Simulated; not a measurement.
# Ga3Se: freezing in a mode, part 2 of 2

The task, for Ga3Se: freeze in mode 9 at growing amplitude.

DFT PBE+D3(BJ), scalar-relativistic, plane waves, PAW. Earlier steps stand in the parts before.

### 8 At x = 0.075 Å

input.yaml reads:

```yaml
crystal:
  lattice:
    - [4.3236103157, 0.0, 0.0]
    - [0.0, 4.3236103157, 0.0]
    - [0.0, 0.0, 8.6472206315]
  atoms:
    - { symbol: Ga, position: [0.0, 0.5, 0.25] }
    - { symbol: Ga, position: [0.0, 0.5, 0.75] }
    - { symbol: Ga, position: [0.5, 0.0, 0.25] }
    - { symbol: Ga, position: [0.5, 0.0, 0.75] }
    - { symbol: Ga, position: [0.5122659085, 0.5122659085, 0.0] }
    - { symbol: Ga, position: [0.4877340915, 0.4877340915, 0.5] }
    - { symbol: Se, position: [0.0077390502, 0.0077390502, 0.0] }
    - { symbol: Se, position: [-0.0077390502, -0.0077390502, 0.5] }
basis:
  ecutwfc: 420
kpoints:
  mp_grid: { grid: [12, 12, 6] }
hamiltonian:
  xc: pbe
  dispersion: d3bj
scf:
  occupations: { method: gaussian, width: 0.15 }
output:
  forces: true
  stress: true
  eigenvalues: true
```

Command:

```console
$ dft run input.yaml --threads 2 --pin off --max-ram 5120MiB --backend cpu --events-out ev --progress --plain --runs-dir out
```

The program printed (excerpt; [...] marks lines left out):

```text
Warning: RAYON_NUM_THREADS=2 ignored (pool sized by the plan → 2); use --threads N
[...]
Pseudopotentials: kind: paw
Pseudopotential: Ga, paw, valence charge 13, recommended cutoff 420 eV (normal), Ga.paw
Pseudopotential: Se, paw, valence charge 16, recommended cutoff 420 eV (normal), Se.paw
Functional definition: PBE
[...]
Crystal: 8 atoms, lattice volume = 161.648 Å³
[...]
  atom   5  Ga    -0.02918735    -0.02918735     0.00000000
  atom   6  Ga     0.02918735     0.02918735     0.00000000
  atom   7  Se    -0.02071797    -0.02071797     0.00000000
  atom   8  Se     0.02071797     0.02071797     0.00000000
[...]
--- Stress (GPa, compression-positive) ---
        0.049235      -0.028631       0.000000
       -0.028631       0.049235       0.000000
        0.000000       0.000000       0.089450
  P = ⅓ Tr σ = 0.0626 GPa (0.626 kbar)
--- Band table (eV; the first three rows and the last of 172) ---
[...]
```

Run time: 25 s. Hardware: 2 threads of Intel Xeon 6975P-C (Granite Rapids), shared host; peak memory 1.3 GiB.

### 9 x = 0.263 Å

Changes to input.yaml since step 8:

```diff
@@ -10,6 +10,6 @@
     - { symbol: Ga, position: [0.5, 0.0, 0.75] }
-    - { symbol: Ga, position: [0.5122659085, 0.5122659085, 0.0] }
-    - { symbol: Ga, position: [0.4877340915, 0.4877340915, 0.5] }
-    - { symbol: Se, position: [0.0077390502, 0.0077390502, 0.0] }
-    - { symbol: Se, position: [-0.0077390502, -0.0077390502, 0.5] }
+    - { symbol: Ga, position: [0.5429306798, 0.5429306798, 0.0] }
+    - { symbol: Ga, position: [0.4570693202, 0.4570693202, 0.5] }
+    - { symbol: Se, position: [0.0270866756, 0.0270866756, 0.0] }
+    - { symbol: Se, position: [-0.0270866756, -0.0270866756, 0.5] }
 basis:
```

Command:

```console
$ dft run input.yaml --threads 2 --pin off --max-ram 5120MiB --backend cpu --events-out ev --progress --plain --runs-dir out
```

The program printed (excerpt; [...] marks lines left out):

```text
[...]
SCF converged after 7 iterations
Free energy (F): -33639.076821 eV
[...]
E sigma→0 (E₀):  -33639.058683 eV
Entropy (-TS):   -0.036276 eV (-4.535 meV/atom)
Fermi energy:    9.653991 eV
[...]
--- Forces (eV/Å), atoms counted from 1 ---
  atom   1  Ga     0.00000000    -0.00000000     0.00000000
  atom   2  Ga     0.00000000    -0.00000000    -0.00000000
  atom   3  Ga     0.00000000     0.00000000     0.00000000
[...]
  atom   5  Ga    -0.09151569    -0.09151569     0.00000000
  atom   6  Ga     0.09151569     0.09151569     0.00000000
  atom   7  Se    -0.05636725    -0.05636725     0.00000000
  atom   8  Se     0.05636725     0.05636725     0.00000000
[...]
--- Stress (GPa, compression-positive) ---
        0.094555      -0.314635       0.000000
       -0.314635       0.094555       0.000000
        0.000000       0.000000       0.588128
  P = ⅓ Tr σ = 0.2591 GPa (2.591 kbar)
--- Band table (eV; the first three rows and the last of 172) ---
[...]
```

It took 24 s on 2 threads of Intel Xeon 6975P-C (Granite Rapids), shared host; peak memory 1.4 GiB.

### 10 Variant: preconditioner none

Changes to input.yaml since step 9:

```diff
@@ -23,5 +23,6 @@
   occupations: { method: gaussian, width: 0.15 }
+  mixing: { preconditioner: none }
 output:
   forces: true
+  eigenvalues: true
   stress: true
-  eigenvalues: true
```

Command:

```console
$ dft run input.yaml --threads 2 --pin off --max-ram 5120MiB --backend cpu --events-out ev --progress --plain --runs-dir out
```

The program printed (excerpt; [...] marks lines left out):

```text
Warning: RAYON_NUM_THREADS=2 ignored (pool sized by the plan → 2); use --threads N
[...]
Pseudopotentials: kind: paw
Pseudopotential: Ga, paw, valence charge 13, recommended cutoff 420 eV (normal), Ga.paw
Pseudopotential: Se, paw, valence charge 16, recommended cutoff 420 eV (normal), Se.paw
Functional definition: PBE
[...]
Crystal: 8 atoms, lattice volume = 161.648 Å³
[...]
  atom   5  Ga    -0.09150693    -0.09150693     0.00000000
  atom   6  Ga     0.09150693     0.09150693     0.00000000
  atom   7  Se    -0.05632051    -0.05632051     0.00000000
  atom   8  Se     0.05632051     0.05632051     0.00000000
[...]
--- Stress (GPa, compression-positive) ---
        0.094715      -0.314626       0.000000
       -0.314626       0.094715       0.000000
        0.000000       0.000000       0.588250
  P = ⅓ Tr σ = 0.2592 GPa (2.592 kbar)
--- Band table (eV; the first three rows and the last of 172) ---
[...]
```

Run time: 23 s. Hardware: 2 threads of Intel Xeon 6975P-C (Granite Rapids), shared host; peak memory 1.3 GiB.

```tsv
run	ending	energy change	pressure (GPa)	gap (eV)	force (eV/Å)	cycles	time
step 9	converged	0	0.3	0.00	0.13	7	24 s
variant	converged	0.0 meV/atom	0.3	0.00	0.13	6	23 s
```

With the changed mixing the energy agrees within 0.5 meV/atom. Cost: 6 SCF cycles against 7.

### 11 Point x = 0.188 Å

input.yaml reads:

```yaml
crystal:
  lattice:
    - [4.3236103157, 0.0, 0.0]
    - [0.0, 4.3236103157, 0.0]
    - [0.0, 0.0, 8.6472206315]
  atoms:
    - { symbol: Ga, position: [0.0, 0.5, 0.25] }
    - { symbol: Ga, position: [0.0, 0.5, 0.75] }
    - { symbol: Ga, position: [0.5, 0.0, 0.25] }
    - { symbol: Ga, position: [0.5, 0.0, 0.75] }
    - { symbol: Ga, position: [0.5306647713, 0.5306647713, 0.0] }
    - { symbol: Ga, position: [0.4693352287, 0.4693352287, 0.5] }
    - { symbol: Se, position: [0.0193476255, 0.0193476255, 0.0] }
    - { symbol: Se, position: [-0.0193476255, -0.0193476255, 0.5] }
basis:
  ecutwfc: 420
kpoints:
  mp_grid: { grid: [12, 12, 6] }
hamiltonian:
  xc: pbe
  dispersion: d3bj
scf:
  occupations: { method: gaussian, width: 0.15 }
output:
  forces: true
  stress: true
  eigenvalues: true
  write_density: true
  write_potential: true
  elf: true
  volumetric_format: npy
```

Command:

```console
$ dft run input.yaml --threads 2 --pin off --max-ram 5120MiB --backend cpu --events-out ev --progress --plain --runs-dir out
```

The program printed (excerpt; [...] marks lines left out):

```text
Warning: RAYON_NUM_THREADS=2 ignored (pool sized by the plan → 2); use --threads N
[...]
Pseudopotentials: kind: paw
Pseudopotential: Ga, paw, valence charge 13, recommended cutoff 420 eV (normal), Ga.paw
Pseudopotential: Se, paw, valence charge 16, recommended cutoff 420 eV (normal), Se.paw
Functional definition: PBE
[...]
Crystal: 8 atoms, lattice volume = 161.648 Å³
[...]
  atom   5  Ga    -0.06907042    -0.06907042     0.00000000
  atom   6  Ga     0.06907042     0.06907042     0.00000000
  atom   7  Se    -0.04639395    -0.04639395     0.00000000
  atom   8  Se     0.04639395     0.04639395     0.00000000
[...]
--- Stress (GPa, compression-positive) ---
        0.071623      -0.168304       0.000000
       -0.168304       0.071623       0.000000
        0.000000       0.000000       0.323625
  P = ⅓ Tr σ = 0.1556 GPa (1.556 kbar)
--- Band table (eV; the first three rows and the last of 172) ---
[...]
```

It took 32 s on 2 threads of Intel Xeon 6975P-C (Granite Rapids), shared host; peak memory 1.4 GiB.

Axes a, b and c in the maps are those of this run's conventional cell (a, b, c = 6.115, 6.115, 8.647 Å).

Density in a lattice plane of the grid's cell (edges 6.11 and 8.65 Å, at 0.000 of the third edge), which holds Ga and Se.

Ten even steps from ' ' (0.06 e/Å³) to '@' (39.78 e/Å³):
```
::..            ....            
                                
                                
                                
                                
                                
                                
                                
::            ....            ..
@@..          %%%%            **
::            ....            ..
                                
                                
                                
                                
                                
                                
                                
::..            ....            
@@**            %%%%          ..
```
Columns run along the first of these edges and rows up along the second, over one cell in 16 and 20 even steps from the bottom left corner. Atoms in the plane (fractional): Ga at (0.53, 0.00), Ga at (0.47, 0.50), Se at (0.02, 0.00), Se at (0.98, 0.50).

ELF in the same plane.

Ten even steps from ' ' (0.06) to '@' (0.78):
```
**##@@%%--::--::    ::::::++@@@@
@@@@%%++::..------------..--##@@
****==::....::--====--::....::++
........::::::....::::--::....  
    ..::::--::..  ..::--::::..  
..  ....::--::::....::::::......
**++::....::--====--::....::==**
@@@@##--..------------..::++%%@@
**@@@@++::::::    ::--::--%%@@##
..##@@**::::........--::==@@@@::
**@@@@++::::::    ::--::--%%@@##
@@@@##--..------------..::++%%@@
**++::....::--====--::....::==**
..  ....::--::::....::::::......
    ..::::--::..  ..::--::::..  
........::::::....::::--::....  
****==::....::--====--::....::++
@@@@%%++::..------------..--##@@
**##@@%%--::--::    ::::::++@@@@
..::@@@@==::--........::::**@@##
```
Columns run along the first of these edges and rows up along the second, over one cell in 16 and 20 even steps from the bottom left corner. Atoms in the plane (fractional): Ga at (0.53, 0.00), Ga at (0.47, 0.50), Se at (0.02, 0.00), Se at (0.98, 0.50).

Both are smooth fields of the valence electrons: close to the nuclei they are not physical.

Maxima of ELF outside the ion cores: 0.79 in the shell around Se, 0.8 Å from Se.

### 12 Point x = 0.113 Å

input.yaml reads:

```yaml
crystal:
  lattice:
    - [4.3236103157, 0.0, 0.0]
    - [0.0, 4.3236103157, 0.0]
    - [0.0, 0.0, 8.6472206315]
  atoms:
    - { symbol: Ga, position: [0.0, 0.5, 0.25] }
    - { symbol: Ga, position: [0.0, 0.5, 0.75] }
    - { symbol: Ga, position: [0.5, 0.0, 0.25] }
    - { symbol: Ga, position: [0.5, 0.0, 0.75] }
    - { symbol: Ga, position: [0.5183988628, 0.5183988628, 0.0] }
    - { symbol: Ga, position: [0.4816011372, 0.4816011372, 0.5] }
    - { symbol: Se, position: [0.0116085753, 0.0116085753, 0.0] }
    - { symbol: Se, position: [-0.0116085753, -0.0116085753, 0.5] }
basis:
  ecutwfc: 420
kpoints:
  mp_grid: { grid: [12, 12, 6] }
hamiltonian:
  xc: pbe
  dispersion: d3bj
scf:
  occupations: { method: gaussian, width: 0.15 }
output:
  forces: true
  stress: true
  eigenvalues: true
```

Command:

```console
$ dft run input.yaml --threads 2 --pin off --max-ram 5120MiB --backend cpu --events-out ev --progress --plain --runs-dir out
```

The program printed (excerpt; [...] marks lines left out):

```text
Warning: RAYON_NUM_THREADS=2 ignored (pool sized by the plan → 2); use --threads N
[...]
Pseudopotentials: kind: paw
Pseudopotential: Ga, paw, valence charge 13, recommended cutoff 420 eV (normal), Ga.paw
Pseudopotential: Se, paw, valence charge 16, recommended cutoff 420 eV (normal), Se.paw
Functional definition: PBE
[...]
Crystal: 8 atoms, lattice volume = 161.648 Å³
[...]
  atom   5  Ga    -0.04320093    -0.04320093     0.00000000
  atom   6  Ga     0.04320093     0.04320093     0.00000000
  atom   7  Se    -0.03031020    -0.03031020     0.00000000
  atom   8  Se     0.03031020     0.03031020     0.00000000
[...]
--- Stress (GPa, compression-positive) ---
        0.054815      -0.063359       0.000000
       -0.063359       0.054815       0.000000
        0.000000       0.000000       0.145367
  P = ⅓ Tr σ = 0.0850 GPa (0.850 kbar)
--- Band table (eV; the first three rows and the last of 172) ---
[...]
```

It took 25 s on 2 threads of Intel Xeon 6975P-C (Granite Rapids), shared host; peak memory 1.4 GiB.

### 13 x = 0.037 Å

Changes to input.yaml since step 12:

```diff
@@ -10,6 +10,6 @@
     - { symbol: Ga, position: [0.5, 0.0, 0.75] }
-    - { symbol: Ga, position: [0.5183988628, 0.5183988628, 0.0] }
-    - { symbol: Ga, position: [0.4816011372, 0.4816011372, 0.5] }
-    - { symbol: Se, position: [0.0116085753, 0.0116085753, 0.0] }
-    - { symbol: Se, position: [-0.0116085753, -0.0116085753, 0.5] }
+    - { symbol: Ga, position: [0.5061329543, 0.5061329543, 0.0] }
+    - { symbol: Ga, position: [0.4938670457, 0.4938670457, 0.5] }
+    - { symbol: Se, position: [0.0038695251, 0.0038695251, 0.0] }
+    - { symbol: Se, position: [-0.0038695251, -0.0038695251, 0.5] }
 basis:
```

Command:

```console
$ dft run input.yaml --threads 2 --pin off --max-ram 5120MiB --backend cpu --events-out ev --progress --plain --runs-dir out
```

The program printed (excerpt; [...] marks lines left out):

```text
[...]
SCF converged after 7 iterations
Free energy (F): -33639.126944 eV
[...]
E sigma→0 (E₀):  -33639.109417 eV
Entropy (-TS):   -0.035053 eV (-4.382 meV/atom)
Fermi energy:    9.654577 eV
[...]
--- Forces (eV/Å), atoms counted from 1 ---
  atom   1  Ga     0.00000000    -0.00000000    -0.00000000
  atom   2  Ga     0.00000000    -0.00000000    -0.00000000
  atom   3  Ga    -0.00000000     0.00000000     0.00000000
[...]
  atom   5  Ga    -0.01471217    -0.01471217     0.00000000
  atom   6  Ga     0.01471217     0.01471217     0.00000000
  atom   7  Se    -0.01051245    -0.01051245     0.00000000
  atom   8  Se     0.01051245     0.01051245     0.00000000
[...]
--- Stress (GPa, compression-positive) ---
        0.045842      -0.007234       0.000000
       -0.007234       0.045842       0.000000
        0.000000       0.000000       0.055888
  P = ⅓ Tr σ = 0.0492 GPa (0.492 kbar)
--- Band table (eV; the first three rows and the last of 172) ---
[...]
```

Run time: 25 s. Hardware: 2 threads of Intel Xeon 6975P-C (Granite Rapids), shared host; peak memory 1.4 GiB.

### 14 Changing settings: mixing.algorithm anderson, mixing.beta 0.7

Changes to input.yaml since step 13:

```diff
@@ -23,5 +23,6 @@
   occupations: { method: gaussian, width: 0.15 }
+  mixing: { algorithm: anderson, beta: 0.7 }
 output:
   forces: true
+  eigenvalues: true
   stress: true
-  eigenvalues: true
```

Command:

```console
$ dft run input.yaml --threads 2 --pin off --max-ram 5120MiB --backend cpu --events-out ev --progress --plain --runs-dir out
```

The program printed (excerpt; [...] marks lines left out):

```text
Warning: RAYON_NUM_THREADS=2 ignored (pool sized by the plan → 2); use --threads N
[...]
Pseudopotentials: kind: paw
Pseudopotential: Ga, paw, valence charge 13, recommended cutoff 420 eV (normal), Ga.paw
Pseudopotential: Se, paw, valence charge 16, recommended cutoff 420 eV (normal), Se.paw
Functional definition: PBE
[...]
Crystal: 8 atoms, lattice volume = 161.648 Å³
[...]
  atom   5  Ga    -0.01471178    -0.01471178     0.00000000
  atom   6  Ga     0.01471178     0.01471178     0.00000000
  atom   7  Se    -0.01051985    -0.01051985     0.00000000
  atom   8  Se     0.01051985     0.01051985     0.00000000
[...]
--- Stress (GPa, compression-positive) ---
        0.045876      -0.007233       0.000000
       -0.007233       0.045876       0.000000
        0.000000       0.000000       0.055927
  P = ⅓ Tr σ = 0.0492 GPa (0.492 kbar)
--- Band table (eV; the first three rows and the last of 172) ---
[...]
```

Run time: 26 s. Hardware: 2 threads of Intel Xeon 6975P-C (Granite Rapids), shared host; peak memory 1.3 GiB.

```tsv
run	ending	energy change	pressure (GPa)	gap (eV)	force (eV/Å)	cycles	time
step 13	converged	0	0.0	0.00	0.02	7	25 s
variant	converged	0.0 meV/atom	0.0	0.00	0.02	7	26 s
```

Energy and cycle count are those of the reference, so the change (mixing) left the result and the number of cycles as they were.

### 15 All points together

Collected from the runs (energy zero: the undisturbed cell):

```tsv
x (Å)	ΔE (meV/cell)	force along the mode (eV/Å)	pressure (GPa)
-0.300	65.4	0.393	0.3
-0.150	17.7	0.229	0.1
0.000	0.0	0.000	0.0
0.037	1.1	-0.060	0.0
0.075	4.5	-0.120	0.1
0.113	10.1	-0.176	0.1
0.188	27.2	-0.278	0.2
0.225	38.5	-0.321	0.2
0.263	51.3	-0.359	0.3
```

Not run, since symmetry makes them alike: 0.300 repeats -0.300, -0.225 repeats 0.225, 0.150 repeats -0.150, -0.075 repeats 0.075. Energy, pressure and gap are the same there.

### 16 What came out

What follows sums up all 2 parts.

```
                                                                      quantity         value
                                               harmonic wavenumber of the mode       47 cm⁻¹
                            the same from the force at an amplitude of 0.037 Å       46 cm⁻¹
                       step 5, run with dr2_threshold 1.0e-08 (against step 4)  0.0 meV/atom
                        step 10, run with preconditioner none (against step 9)  0.0 meV/atom
step 14, run with mixing.algorithm anderson, mixing.beta 0.7 (against step 13)  0.0 meV/atom
```

The force at the smallest amplitude gives 46 cm⁻¹ against 47 cm⁻¹ from the phonon run, so the curve is close to a parabola there. No sampled point lies below the undisturbed cell. Spin polarisation is off in the runs that give these values; a magnetic solution could lie lower.
